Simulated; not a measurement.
# ZrSiRu: a closer look at a trial structure, part 2 of 2

Aim: for this structure of ZrSiRu, see whether it has a gap, which orbitals make up the states near it and how charge is shared, tighten the relaxation, test it by its phonons and see how the gap depends on the level of theory.

DFT PBE, scalar-relativistic, plane waves, PAW.

## Step 3: Tight relaxation for the response runs, on the response runs' mesh and smearing

The input, input.yaml:

```yaml
crystal:
  lattice:
    - [6.698758952, 0.0, 0.0]
    - [-3.349379476, 5.8012954263, 0.0]
    - [0.0, 0.0, 3.7147783774]
  atoms:
    - { symbol: Zr, position: [0.5853774182, 0.0, 0.5] }
    - { symbol: Zr, position: [0.4146225818, 0.4146225818, 0.5] }
    - { symbol: Zr, position: [0.0, 0.5853774182, 0.5] }
    - { symbol: Si, position: [0.0, 0.0, 0.5] }
    - { symbol: Si, position: [0.3333333333, 0.6666666667, 0.0] }
    - { symbol: Si, position: [0.6666666667, 0.3333333333, 0.0] }
    - { symbol: Ru, position: [0.2444617928, 0.0, 0.0] }
    - { symbol: Ru, position: [0.7555382072, 0.7555382072, 0.0] }
    - { symbol: Ru, position: [0.0, 0.2444617928, 0.0] }
basis:
  ecutwfc: 420
kpoints:
  mp_grid: { grid: [6, 6, 10] }
hamiltonian:
  xc: pbe
scf:
  occupations: { method: fermi_dirac, width: 0.15 }
output:
  forces: true
  stress: true
  eigenvalues: true
relax:
  adjacent_minimum: "off"
  f_tol: 0.001
  max_steps: 60
  cell: { stress_tol: 0.01 }
```

Command:

```
dft run input.yaml --threads 1 --pin off --max-ram 2560MiB --backend cpu --events-out ev --progress --plain --runs-dir out
```

The log of the run (excerpt; [...] marks lines left out):

```text
Warning: RAYON_NUM_THREADS=1 ignored (pool sized by the plan → 1); use --threads N
band count auto-derived: 60 (N_el = 96.0; filled up to band 48; 58 by the electrons, moments and atoms)
[...]
Pseudopotentials: kind: paw
Pseudopotential: Zr, paw, valence charge 12, recommended cutoff 420 eV (normal), Zr.paw
Pseudopotential: Si, paw, valence charge 4, recommended cutoff 420 eV (normal), Si.paw
Pseudopotential: Ru, paw, valence charge 16, recommended cutoff 420 eV (normal), Ru.paw
Functional definition: PBE
[...]
Crystal: 9 atoms, lattice volume = 144.362 Å³
Basis set: ecut = 420 eV, 2833 PW (Γ), exchange–correlation on 90×90×50 points (8 copies of the dense FFT grid, shifted against one another)
Bands: 60, of which v1, the nominal top of the filled ones, is band 48 counted from 1 (47 counted from 0)
Symmetry: 12 space group operations
[...]
--- Relaxed structure (5 steps of the walk, 5 accepted, 1 SCFs on fresh bases) ---
  F+E_penalty+E_count = -32103.61241286 eV   max|allowed force component| = 3.421e-5 eV/Å   (the final SCF, on the basis selected at the relaxed cell)
  cell:  # Å, volume = 144.4108 Å³
    - [6.710880181810665, 6.404514272981447e-37, 0.0]
    - [-3.3554400909053324, 5.811792719201567, 0.0]
    - [0.0, 0.0, 3.7026290741891343]
  atoms:
    - { symbol: Zr, position: [0.5855200998341106, 8.306207438305777e-21, 0.5] }
    - { symbol: Zr, position: [0.41447990016588954, 0.41447990016588954, 0.5] }
    - { symbol: Zr, position: [5.551115123125783e-17, 0.5855200998341107, 0.5] }
    - { symbol: Si, position: [-1.6303089568707185e-20, 8.3062074383058e-21, 0.5] }
    - { symbol: Si, position: [0.33333333333333337, 0.6666666666666669, 0.0] }
    - { symbol: Si, position: [0.6666666666666669, 0.3333333333333334, 0.0] }
    - { symbol: Ru, position: [0.24455136520745988, 8.306207438305777e-21, 0.0] }
    - { symbol: Ru, position: [0.7554486347925402, 0.7554486347925401, 0.0] }
    - { symbol: Ru, position: [0.0, 0.24455136520745988, 0.0] }
```

Run time: 3.3 min. Hardware: 1 thread of Intel Xeon Platinum 8259CL at 2.50GHz (Skylake/Cascade Lake), shared host; peak memory 0.63 GiB.

The steps of the relaxation:

```
step  E - E(step 1) (eV/cell)  largest force component (eV/Å)  pressure (GPa)  volume (Å³)
   1                   0.0000                          0.0249            0.10       144.36
   2                  -0.0003                          0.0601           -0.12       144.48
   3                  -0.0011                          0.0109           -0.02       144.43
   4                  -0.0011                          0.0023            0.00       144.41
   5                  -0.0011                          0.0000            0.00       144.41
   6                  -0.0011                          0.0000            0.00       144.41
```

Step 1 is the start. Step 6 repeats the geometry before it on a plane-wave basis chosen anew for that cell, so its energy need not be comparable with the rows above.

|  | before | after | change |
| --- | --- | --- | --- |
| a (Å) | 6.699 | 6.711 | +0.2 % |
| b (Å) | 6.699 | 6.711 | +0.2 % |
| c (Å) | 3.715 | 3.703 | -0.3 % |
| volume (Å³/atom) | 16.04 | 16.05 | 0.0 % |
| shortest distance (Å) | 2.476 | 2.474 | -0.1 % |
| space group (0.01 Å) | P-62m | P-62m | same |

The run keeps the 12 symmetry operations of the start, so it could not have lowered the symmetry.

## Step 4: Force constants and dispersion

The input, input.yaml:

```yaml
crystal:
  lattice:
    - [6.7108801818, 0.0, 0.0]
    - [-3.3554400909, 5.8117927192, 0.0]
    - [0.0, 0.0, 3.7026290742]
  atoms:
    - { symbol: Zr, position: [0.5855200998, 0.0, 0.5] }
    - { symbol: Zr, position: [0.4144799002, 0.4144799002, 0.5] }
    - { symbol: Zr, position: [0.0, 0.5855200998, 0.5] }
    - { symbol: Si, position: [0.0, 0.0, 0.5] }
    - { symbol: Si, position: [0.3333333333, 0.6666666667, 0.0] }
    - { symbol: Si, position: [0.6666666667, 0.3333333333, 0.0] }
    - { symbol: Ru, position: [0.2445513652, 0.0, 0.0] }
    - { symbol: Ru, position: [0.7554486348, 0.7554486348, 0.0] }
    - { symbol: Ru, position: [0.0, 0.2445513652, 0.0] }
basis:
  ecutwfc: 420
kpoints:
  mp_grid: { grid: [6, 6, 10] }
hamiltonian:
  xc: pbe
scf:
  occupations: { method: fermi_dirac, width: 0.15 }
output:
  eigenvalues: true
phonons:
  method: dfpt
  eigenvectors: true
  qmesh: [1, 1, 2]
  temperatures: { t_max: 1000, t_step: 100 }
  qpath:
    path:
      - [[0.0, 0.0, 0.0], [0.5, 0.0, 0.0], [0.33333333, 0.33333333, 0.0], [0.0, 0.0, 0.0], [0.0, 0.0, 0.5], [0.5, 0.0, 0.5], [0.33333333, 0.33333333, 0.5], [0.0, 0.0, 0.5]]
      - [[0.5, 0.0, 0.5], [0.5, 0.0, 0.0]]
      - [[0.33333333, 0.33333333, 0.5], [0.33333333, 0.33333333, 0.0]]
    npoints: 8
```

Command:

```
dft run input.yaml --threads 1 --pin off --max-ram 2560MiB --backend cpu --events-out ev --progress --plain --runs-dir out
```

The log of the run:

```text
Warning: RAYON_NUM_THREADS=1 ignored (pool sized by the plan → 1); use --threads N
band count auto-derived: 60 (N_el = 96.0; filled up to band 48; 58 by the electrons, moments and atoms)
[... 10 set-up lines as earlier in the session ...]
Crystal: 9 atoms, lattice volume = 144.411 Å³
Basis set: ecut = 420 eV, 2833 PW (Γ), exchange–correlation on 90×90×50 points (8 copies of the dense FFT grid, shifted against one another)
Bands: 60, of which v1, the nominal top of the filled ones, is band 48 counted from 1 (47 counted from 0)
[... 1 set-up line as earlier in the session ...]
k-points: 42 of 360 (time reversal used)
[... 10 set-up lines as earlier in the session ...]
SCF iter   1: F=—  HF=-32103.612477 eV  |F-HF|=—  |Δ(HF+E_count)|=         —  Δρ=4.08e-3  dr2=2.16e-2  ethr=1.77e-3  ⟨swp⟩=5.7  Hψ=8644  notcnv=0
preconditioner: auto → Kerker (q_TF=auto, 2.549 Å⁻¹)  [metal: Δε(μ)=0.008 eV  Ē_g=5.428 eV  σ=0.150 eV  W_gap=0.01  n_scr=44 (ndim 8)  ℏωp=21.4 eV  f_vac=0.000  D(μ)=4.33/eV (n_scr^D=32)]
SCF iter   2: F=—  HF=-32103.613038 eV  |F-HF|=—  |Δ(HF+E_count)|=   5.61e-4  Δρ=2.03e-3  dr2=5.50e-3  ethr=2.25e-5  ⟨swp⟩=2.0  Hψ=3216  notcnv=0
SCF iter   3: F=—  HF=-32103.612471 eV  |F-HF|=—  |Δ(HF+E_count)|=   5.67e-4  Δρ=3.96e-4  dr2=4.36e-4  ethr=5.73e-6  ⟨swp⟩=1.7  Hψ=3114  notcnv=0
SCF iter   4: F=—  HF=-32103.612413 eV  |F-HF|=—  |Δ(HF+E_count)|=   5.76e-5  Δρ=1.18e-4  dr2=2.99e-5  ethr=4.54e-7  ⟨swp⟩=2.0  Hψ=3680  notcnv=0
SCF iter   5: F=—  HF=-32103.612408 eV  |F-HF|=—  |Δ(HF+E_count)|=   4.94e-6  Δρ=2.71e-5  dr2=8.83e-7  ethr=3.11e-8  ⟨swp⟩=2.1  Hψ=3740  notcnv=0
SCF iter   6: F=—  HF=-32103.612413 eV  |F-HF|=—  |Δ(HF+E_count)|=   4.88e-6  Δρ=5.52e-6  dr2=2.93e-8  ethr=9.19e-10  ⟨swp⟩=2.0  Hψ=3421  notcnv=0
SCF iter   7: F=—  HF=-32103.612413 eV  |F-HF|=—  |Δ(HF+E_count)|=  9.79e-10  Δρ=1.42e-6  dr2=4.39e-9  ethr=3.06e-11  ⟨swp⟩=2.5  Hψ=4577  notcnv=0
SCF iter   8: F=—  HF=-32103.612413 eV  |F-HF|=—  |Δ(HF+E_count)|=  3.78e-10  Δρ=2.32e-7  dr2=5.13e-11  ethr=4.57e-12  ⟨swp⟩=2.2  Hψ=3334  notcnv=0
SCF iter   9: F=-32103.612413 eV  HF=-32103.612413 eV  |F-HF|=1.09e-11  |Δ(HF+E_count)|=  3.64e-12  Δρ=6.62e-8  dr2=9.18e-12  ethr=1.00e-12  ⟨swp⟩=5.1  Hψ=10810  notcnv=0
SCF 1 converged in 9 iterations: F = -32103.612413 eV  dr2 = 9.18e-12
phonons: the bands overlap, so this run is a metal and interpolates without the dipole-dipole term. If the crystal is really an insulator or semiconductor, its LO-TO splitting is missing
NSCF: frozen V_eff on 42 k-points
NSCF: frozen V_eff on 120 k-points
DFPT response loops at q = (0, 0, 0) (fractional): preconditioner auto → Kerker (q_TF=auto, 2.549 Å⁻¹) (partly filled bands, converged f_vac=0.000); β = 1.00, the filter's whole step (`scf.mixing.beta` (0.50) is not read by the response loops under this deck's `scf.mixing.preconditioner`; to damp them name `kerker` or `kerker_dos`, under which they read `scf.mixing.beta`, and type it under 1.00, their step now; both keys bind the ground state too); Broyden in place of MSR1
the response loops of the zone centre start from zero, take more passes and end by a threshold: the memory limit or budget leaves too little room for the subspace of the ground state's own states beside the solves, or none could be made (phonons.method)
```

Wall time 30 min (1 thread of Intel Xeon Platinum 8259CL at 2.50GHz (Skylake/Cascade Lake), shared host).

Time ran out before the run ended; nothing from it is used below.

## Step 5: Phonons at the zone centre

Changes to input.yaml since step 4:

```diff
@@ -28,9 +28 @@
   eigenvectors: true
-  qmesh: [1, 1, 2]
-  temperatures: { t_max: 1000, t_step: 100 }
-  qpath:
-    path:
-      - [[0.0, 0.0, 0.0], [0.5, 0.0, 0.0], [0.33333333, 0.33333333, 0.0], [0.0, 0.0, 0.0], [0.0, 0.0, 0.5], [0.5, 0.0, 0.5], [0.33333333, 0.33333333, 0.5], [0.0, 0.0, 0.5]]
-      - [[0.5, 0.0, 0.5], [0.5, 0.0, 0.0]]
-      - [[0.33333333, 0.33333333, 0.5], [0.33333333, 0.33333333, 0.0]]
-    npoints: 8
```

Command:

```
dft run input.yaml --threads 1 --pin off --max-ram 2560MiB --backend cpu --events-out ev --progress --plain --runs-dir out
```

The log of the run:

```text
Warning: RAYON_NUM_THREADS=1 ignored (pool sized by the plan → 1); use --threads N
band count auto-derived: 60 (N_el = 96.0; filled up to band 48; 58 by the electrons, moments and atoms)
zone centre: on kpoints.mp_grid the ground state, and the responses unless they are solved on pairs of k-points, stand on 120 of the mesh's 360 k-points, reduced under 2 symmetry operations, with k and −k counted as one. Each operation leaves every solved displacement unchanged or reverses it
[... 10 set-up lines as earlier in the session ...]
Crystal: 9 atoms, lattice volume = 144.411 Å³
Basis set: ecut = 420 eV, 2833 PW (Γ), exchange–correlation on 90×90×50 points (8 copies of the dense FFT grid, shifted against one another)
Bands: 60, of which v1, the nominal top of the filled ones, is band 48 counted from 1 (47 counted from 0)
[... 1 set-up line as earlier in the session ...]
k-points: 120 of 360 (irreducible under 2 space group operations, time reversal used)
[... 10 set-up lines as earlier in the session ...]
SCF iter   1: F=—  HF=-32103.612440 eV  |F-HF|=—  |Δ(HF+E_count)|=         —  Δρ=4.08e-3  dr2=2.16e-2  ethr=1.77e-3  ⟨swp⟩=5.8  Hψ=24735  notcnv=0
preconditioner: auto → Kerker (q_TF=auto, 2.549 Å⁻¹)  [metal: Δε(μ)=0.008 eV  Ē_g=5.428 eV  σ=0.150 eV  W_gap=0.01  n_scr=44 (ndim 8)  ℏωp=21.4 eV  f_vac=0.000  D(μ)=4.33/eV (n_scr^D=32)]
SCF iter   2: F=—  HF=-32103.613038 eV  |F-HF|=—  |Δ(HF+E_count)|=   5.98e-4  Δρ=2.03e-3  dr2=5.49e-3  ethr=2.25e-5  ⟨swp⟩=2.0  Hψ=9194  notcnv=0
SCF iter   3: F=—  HF=-32103.612471 eV  |F-HF|=—  |Δ(HF+E_count)|=   5.67e-4  Δρ=3.98e-4  dr2=4.40e-4  ethr=5.72e-6  ⟨swp⟩=1.7  Hψ=8917  notcnv=0
SCF iter   4: F=—  HF=-32103.612414 eV  |F-HF|=—  |Δ(HF+E_count)|=   5.65e-5  Δρ=1.19e-4  dr2=3.07e-5  ethr=4.58e-7  ⟨swp⟩=1.9  Hψ=10481  notcnv=0
SCF iter   5: F=—  HF=-32103.612409 eV  |F-HF|=—  |Δ(HF+E_count)|=   5.23e-6  Δρ=2.73e-5  dr2=8.87e-7  ethr=3.20e-8  ⟨swp⟩=2.1  Hψ=10660  notcnv=0
SCF iter   6: F=—  HF=-32103.612413 eV  |F-HF|=—  |Δ(HF+E_count)|=   3.69e-6  Δρ=5.47e-6  dr2=2.88e-8  ethr=9.24e-10  ⟨swp⟩=2.0  Hψ=9743  notcnv=0
SCF iter   7: F=—  HF=-32103.612413 eV  |F-HF|=—  |Δ(HF+E_count)|=   1.08e-9  Δρ=1.44e-6  dr2=4.54e-9  ethr=3.00e-11  ⟨swp⟩=2.4  Hψ=12892  notcnv=0
SCF iter   8: F=—  HF=-32103.612413 eV  |F-HF|=—  |Δ(HF+E_count)|=  4.07e-10  Δρ=2.32e-7  dr2=5.20e-11  ethr=4.73e-12  ⟨swp⟩=2.2  Hψ=9752  notcnv=0
SCF iter   9: F=-32103.612413 eV  HF=-32103.612413 eV  |F-HF|=1.46e-11  |Δ(HF+E_count)|=    0.00e0  Δρ=6.56e-8  dr2=9.26e-12  ethr=1.00e-12  ⟨swp⟩=5.1  Hψ=30864  notcnv=0
SCF 1 converged in 9 iterations: F = -32103.612413 eV  dr2 = 9.26e-12
DFPT response loops at Γ: preconditioner auto → Kerker (q_TF=auto, 2.549 Å⁻¹) (partly filled bands, converged f_vac=0.000); β = 1.00, the filter's whole step (`scf.mixing.beta` (0.50) is not read by the response loops under this deck's `scf.mixing.preconditioner`; to damp them name `kerker` or `kerker_dos`, under which they read `scf.mixing.beta`, and type it under 1.00, their step now; both keys bind the ground state too); Broyden in place of MSR1
```

Wall time 10 min (1 thread of Intel Xeon Platinum 8259CL at 2.50GHz (Skylake/Cascade Lake), shared host).

Time ran out before the run ended; nothing from it is used below.

## Step 6: Level of theory: PBEsol

The input, input.yaml:

```yaml
crystal:
  lattice:
    - [6.698758952, 0.0, 0.0]
    - [-3.349379476, 5.8012954263, 0.0]
    - [0.0, 0.0, 3.7147783774]
  atoms:
    - { symbol: Zr, position: [0.5853774182, 0.0, 0.5] }
    - { symbol: Zr, position: [0.4146225818, 0.4146225818, 0.5] }
    - { symbol: Zr, position: [0.0, 0.5853774182, 0.5] }
    - { symbol: Si, position: [0.0, 0.0, 0.5] }
    - { symbol: Si, position: [0.3333333333, 0.6666666667, 0.0] }
    - { symbol: Si, position: [0.6666666667, 0.3333333333, 0.0] }
    - { symbol: Ru, position: [0.2444617928, 0.0, 0.0] }
    - { symbol: Ru, position: [0.7555382072, 0.7555382072, 0.0] }
    - { symbol: Ru, position: [0.0, 0.2444617928, 0.0] }
basis:
  ecutwfc: 420
kpoints:
  mp_grid: { grid: [6, 6, 10] }
  band_path:
    path:
      - [[0.0, 0.0, 0.0], [0.5, 0.0, 0.0], [0.33333333, 0.33333333, 0.0], [0.0, 0.0, 0.0], [0.0, 0.0, 0.5], [0.5, 0.0, 0.5], [0.33333333, 0.33333333, 0.5], [0.0, 0.0, 0.5]]
      - [[0.5, 0.0, 0.5], [0.5, 0.0, 0.0]]
      - [[0.33333333, 0.33333333, 0.5], [0.33333333, 0.33333333, 0.0]]
    npoints: 14
hamiltonian:
  xc: pbesol
scf:
  occupations: { method: gaussian, width: 0.1 }
  n_extra_bands: 22
output:
  forces: true
  stress: true
  eigenvalues: true
  populations: true
  dos: { projected: true, de: 0.02, nscf_kmesh: { grid: [8, 8, 12] } }
  bader: true
  write_density: true
  write_potential: true
  elf: true
  volumetric_format: npy
```

Command:

```
dft run input.yaml --threads 1 --pin off --max-ram 2560MiB --backend cpu --events-out ev --progress --plain --runs-dir out
```

The log of the run:

```text
Warning: RAYON_NUM_THREADS=1 ignored (pool sized by the plan → 1); use --threads N
scf.n_extra_bands = 22 over 48 filled bands (N_el = 96.0): the run solves 70 bands
[... 5 set-up lines as earlier in the session ...]
Functional definition: PBEsol
  exchange = pbesol_x
  correlation = pbesol_c
Crystal: 9 atoms, lattice volume = 144.362 Å³
Basis set: ecut = 420 eV, 2833 PW (Γ), exchange–correlation on 90×90×50 points (8 copies of the dense FFT grid, shifted against one another)
Bands: 70, of which v1, the nominal top of the filled ones, is band 48 counted from 1 (47 counted from 0)
[... 2 set-up lines as earlier in the session ...]
k-points: 42 of 360 (time reversal used)
[... 4 set-up lines as earlier in the session ...]
PAW frozen core: Zr, regenerated for the run's functional, and the local potential with it (the file was generated under x = pbe(κ = 0.804, μ = 0.2195149727645171), c = pbe(β = 0.06672455060314922))
PAW frozen core: Si, regenerated for the run's functional, and the local potential with it (the file was generated under x = pbe(κ = 0.804, μ = 0.2195149727645171), c = pbe(β = 0.06672455060314922))
PAW frozen core: Ru, regenerated for the run's functional, and the local potential with it (the file was generated under x = pbe(κ = 0.804, μ = 0.2195149727645171), c = pbe(β = 0.06672455060314922))
[... 5 set-up lines as earlier in the session ...]
Functional: x = pbesol(κ = 0.804, μ = 0.12345679012345678), c = pbesol(β = 0.046)
SCF iter   1: F=—  HF=-31708.672332 eV  |F-HF|=—  |Δ(HF+E_count)|=         —  Δρ=6.62e-3  dr2=4.06e-2  ethr=1.77e-3  ⟨swp⟩=5.0  Hψ=10645  notcnv=0  defer=110
preconditioner: auto → Kerker (q_TF=auto, 2.549 Å⁻¹)  [metal: Δε(μ)=0.013 eV  Ē_g=7.269 eV  σ=0.100 eV  W_gap=0.08  n_scr=44 (ndim 8)  ℏωp=21.4 eV  f_vac=0.000  D(μ)=5.46/eV (n_scr^D=44)]
SCF iter   2: F=—  HF=-31708.665642 eV  |F-HF|=—  |Δ(HF+E_count)|=   6.69e-3  Δρ=3.27e-3  dr2=1.29e-2  ethr=4.23e-5  ⟨swp⟩=1.9  Hψ=4572  notcnv=0  defer=178
SCF iter   3: F=—  HF=-31708.661894 eV  |F-HF|=—  |Δ(HF+E_count)|=   3.75e-3  Δρ=5.57e-4  dr2=9.05e-4  ethr=1.35e-5  ⟨swp⟩=2.0  Hψ=3216  notcnv=0  defer=178
SCF iter   4: F=—  HF=-31708.661666 eV  |F-HF|=—  |Δ(HF+E_count)|=   2.28e-4  Δρ=1.25e-4  dr2=1.88e-5  ethr=9.43e-7  ⟨swp⟩=2.0  Hψ=3336  notcnv=0  defer=178
SCF iter   5: F=—  HF=-31708.661684 eV  |F-HF|=—  |Δ(HF+E_count)|=   1.74e-5  Δρ=2.90e-5  dr2=1.12e-6  ethr=1.96e-8  ⟨swp⟩=2.0  Hψ=4383  notcnv=0  defer=178
SCF iter   6: F=-31708.661683 eV  HF=-31708.661683 eV  |F-HF|=1.35e-8  |Δ(HF+E_count)|=   1.63e-7  Δρ=4.42e-6  dr2=2.97e-8  ethr=1.04e-10  ⟨swp⟩=13.2  Hψ=19448  notcnv=0
SCF 1 converged in 6 iterations: F = -31708.661683 eV  dr2 = 2.97e-8
NSCF: frozen V_eff on 129 k-points
NSCF: frozen V_eff on 70 k-points
```

Run time: 3.6 min. Hardware: 1 thread of Intel Xeon Platinum 8259CL at 2.50GHz (Skylake/Cascade Lake), shared host.

Time ran out before the run ended; nothing from it is used below.

## Step 7: Results

The summary covers parts 1 to 2.

| quantity | value |
| --- | --- |
| gap | none (metal) |
| states at the Fermi level | 4.40 per eV per cell |
| Bader charges | Zr +1.52, Si -0.97 to +0.05, Ru -0.89 e |

**Reading.** It comes out metallic. Of the projected weight within 0.25 eV of the Fermi level, the largest part is Ru 4d (43 %) and Zr 4d (38 %). Bader charges reach 1.5 e, so charge transfer in this metal is strong.
